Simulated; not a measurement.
**C2H4FIn: Born-Oppenheimer dynamics**

What does C2H4FIn do in its first 40 fs with a Nosé-Hoover thermostat, with the temperature set to 500 K?

Computed with an electronic-structure code, Gaussian basis. Level: BLYP/def2-SVP.

## Step 1: The geometry

The geometry comes from an earlier relaxation with PBE0-D4 in a triple-zeta def2 set; it is a stationary point, not always the lowest conformer. In takes the def2 core potential; no spin-orbit term is included.

SMILES `[F][In]1[CH2][CH2]1`, 8 atoms, charge 0, spin multiplicity 1.

Atoms are counted from 1 here; the program's logs count them from 0.

Bond lengths: F1–In2 1.926 Å, In2–C3 2.114 Å, In2–C4 2.115 Å, C3–C4 1.593 Å, C3–H5 1.087 Å, C3–H6 1.087 Å, C4–H7 1.087 Å, C4–H8 1.087 Å. Angles: F1–In2–C3 158.1°, F1–In2–C4 157.7°, C3–In2–C4 44.3°, In2–C3–C4 67.9°, In2–C3–H5 120.1°, In2–C3–H6 120.9°, C4–C3–H5 115.2°, C4–C3–H6 115.4°, H5–C3–H6 110.8°, In2–C4–C3 67.8°, In2–C4–H7 120.9°, In2–C4–H8 120.2°, C3–C4–H7 115.3°, C3–C4–H8 115.1°, H7–C4–H8 110.8°.

Geometry (Å):

```xyz
8
C2H4FIn
F    -0.2980   -1.4373    3.0158
In   -0.1199   -0.6140    1.2838
C     0.2217    0.9159   -0.1352
C    -0.1018   -0.4824   -0.8271
H     1.2284    1.2922   -0.3005
H    -0.5149    1.6987   -0.3001
H     0.7110   -0.9133   -1.4070
H    -1.0343   -0.5169   -1.3853
```

## Step 2: Dynamics

The input, in.yaml:

```yaml
crystal:
  periodic: [false, false, false]
  atoms:
    - {symbol: F, position_ang: [-0.298000, -1.437347, 3.015840]}
    - {symbol: In, position_ang: [-0.119929, -0.613990, 1.283792]}
    - {symbol: C, position_ang: [0.221650, 0.915882, -0.135220]}
    - {symbol: C, position_ang: [-0.101768, -0.482417, -0.827073]}
    - {symbol: H, position_ang: [1.228392, 1.292236, -0.300532]}
    - {symbol: H, position_ang: [-0.514867, 1.698667, -0.300108]}
    - {symbol: H, position_ang: [0.710966, -0.913254, -1.406966]}
    - {symbol: H, position_ang: [-1.034342, -0.516876, -1.385334]}
basis:
  gaussian: {orbitals: def2-SVP}
hamiltonian: {xc: {name: BLYP}}
md: {timestep: 2 fs, n_steps: 20, ensemble: nvt_nose_hoover, temperature: 500, initial_velocities: maxwell_boltzmann, seed: 777}
```

Launch:

```console
$ dft run in.yaml --threads 2 --pin off --events-out ev --progress --plain --max-ram 4352MiB
```

Output, cut to the lines that bear on the results:

```text
Functional definition: BLYP
  name "BLYP"
  cite "Becke, Phys. Rev. A 38, 3098 (1988) doi:10.1103/PhysRevA.38.3098"
  cite "Lee, Yang & Parr, Phys. Rev. B 37, 785 (1988) doi:10.1103/PhysRevB.37.785"
[...]
1012 factors; their error is unknown
[...]
mean field -10021.25917674 eV, -368.2744820919 hartree, gradient 4.9e-5 eV, S^2 0.000000; 0 other end points of the search recorded, 0 dependent functions left out
[...]
reference -10021.25950315 eV, -368.2744940873 hartree; 23, 23 occupied and 65, 65 virtual orbitals, 1012 factors
md step     0: t =     0.00 fs  T =   500.0 K  F+E_penalty+E_count = -10021.25917674 eV  E_kin = 0.387780 eV  conserved = -10020.87139675 eV  (28 SCF iters)
[...]
md step     5: t =    10.00 fs  T =   264.8 K  F+E_penalty+E_count = -10021.06716558 eV  E_kin = 0.205397 eV  conserved = -10020.86229068 eV  (31 SCF iters)
[...]
md step    10: t =    20.00 fs  T =   308.2 K  F+E_penalty+E_count = -10021.09865850 eV  E_kin = 0.239038 eV  conserved = -10020.86321867 eV  (31 SCF iters)
[...]
md step    15: t =    30.00 fs  T =   271.9 K  F+E_penalty+E_count = -10021.06902741 eV  E_kin = 0.210896 eV  conserved = -10020.86643483 eV  (34 SCF iters)
[...]
md step    19: t =    38.00 fs  T =   409.5 K  F+E_penalty+E_count = -10021.17487669 eV  E_kin = 0.317585 eV  conserved = -10020.87111321 eV  (34 SCF iters)
[...]
md step    20: t =    40.00 fs  T =   348.1 K  F+E_penalty+E_count = -10021.13044394 eV  E_kin = 0.269944 eV  conserved = -10020.87592594 eV  (50 SCF iters)
Total energy: -10021.13076908 eV, -368.2697631972 hartree
Atom 0 at    -0.351681    -1.611390     3.024360 Å, force     0.076372     0.376354    -0.538497 eV/Å
Atom 1 at    -0.108443    -0.579783     1.318729 Å, force     0.197020    -0.115095    -0.404530 eV/Å
Atom 2 at     0.234936     0.890121    -0.314010 Å, force    -0.327016     0.083053     0.286748 eV/Å
Atom 3 at    -0.118764    -0.495532    -0.921967 Å, force    -0.017248    -1.606796    -0.593397 eV/Å
Atom 4 at     1.159536     1.360638    -0.667288 Å, force     0.304643     0.316526     0.205737 eV/Å
Atom 5 at    -0.642214     1.528768    -0.432944 Å, force    -0.122109     0.773387     0.242265 eV/Å
Atom 6 at     0.637113    -0.944810    -1.606899 Å, force     0.321926    -0.089989     0.593249 eV/Å
Atom 7 at    -1.016654    -0.536688    -1.564789 Å, force    -0.433588     0.262560     0.208425 eV/Å
Dipole moment:     0.039210     0.288242    -0.287726 e Å
```

It took 27 s on 2 threads of Arm Neoverse V2, shared host.

## Step 3: Frames and traces

Step by step, with energies from the first frame:

| time (fs) | T (K) | potential (meV) | conserved (meV) | In2–C3 (Å) |
| --- | --- | --- | --- | --- |
| 0.0 | 500 | 0.0 | 0.00 | 2.114 |
| 2.0 | 437 | 44.8 | -4.05 | 2.105 |
| 4.0 | 267 | 188.7 | 7.68 | 2.100 |
| 6.0 | 164 | 271.8 | 11.07 | 2.102 |
| 8.0 | 190 | 244.4 | 3.46 | 2.112 |
| 10.0 | 265 | 192.0 | 9.11 | 2.127 |
| 12.0 | 393 | 78.7 | -5.58 | 2.142 |
| 14.0 | 403 | 75.1 | -1.59 | 2.159 |
| 16.0 | 334 | 139.4 | 8.08 | 2.178 |
| 18.0 | 322 | 141.6 | 0.93 | 2.199 |
| 20.0 | 308 | 160.5 | 8.18 | 2.218 |
| 22.0 | 358 | 118.1 | 3.58 | 2.232 |
| 24.0 | 400 | 78.4 | -4.60 | 2.241 |
| 26.0 | 340 | 137.9 | 7.43 | 2.248 |
| 28.0 | 313 | 153.5 | 1.32 | 2.254 |
| 30.0 | 272 | 190.2 | 4.96 | 2.256 |
| 32.0 | 284 | 189.2 | 12.34 | 2.254 |
| 34.0 | 394 | 87.0 | -5.78 | 2.247 |
| 36.0 | 410 | 86.1 | 4.22 | 2.239 |
| 38.0 | 409 | 84.3 | 0.28 | 2.231 |
| 40.0 | 348 | 128.7 | -4.53 | 2.224 |

Positions (Å) and forces (eV/Å) at 40.0 fs:

```xyz
8

F    -0.352   -1.611    3.024    0.076    0.376   -0.538
In   -0.108   -0.580    1.319    0.197   -0.115   -0.405
C     0.235    0.890   -0.314   -0.327    0.083    0.287
C    -0.119   -0.496   -0.922   -0.017   -1.607   -0.593
H     1.160    1.361   -0.667    0.305    0.317    0.206
H    -0.642    1.529   -0.433   -0.122    0.773    0.242
H     0.637   -0.945   -1.607    0.322   -0.090    0.593
H    -1.017   -0.537   -1.565   -0.434    0.263    0.208
```

## Step 4: What came out

| quantity | value |
| --- | --- |
| length | 20 steps of 2.0 fs |
| temperature, first and last frame | 500, 348 K |
| temperature, second half | mean 349 K, from 272 to 410 K |
| swing of the potential | 272 meV |
| largest change of the conserved energy | 12.34 meV |
| range of In2–C3 | 2.100 to 2.256 Å |

From 500 K at the start the temperature swings between 164 and 500 K: with 8 atoms it has no steady value yet; starting near a minimum, about half of the kinetic energy flows into the potential. The conserved energy moves by 12.34 meV, 4.5 % of the potential's swing. In2–C3 swings most, by 0.16 Å; no bond breaks. A run of 40 fs gives no averages.
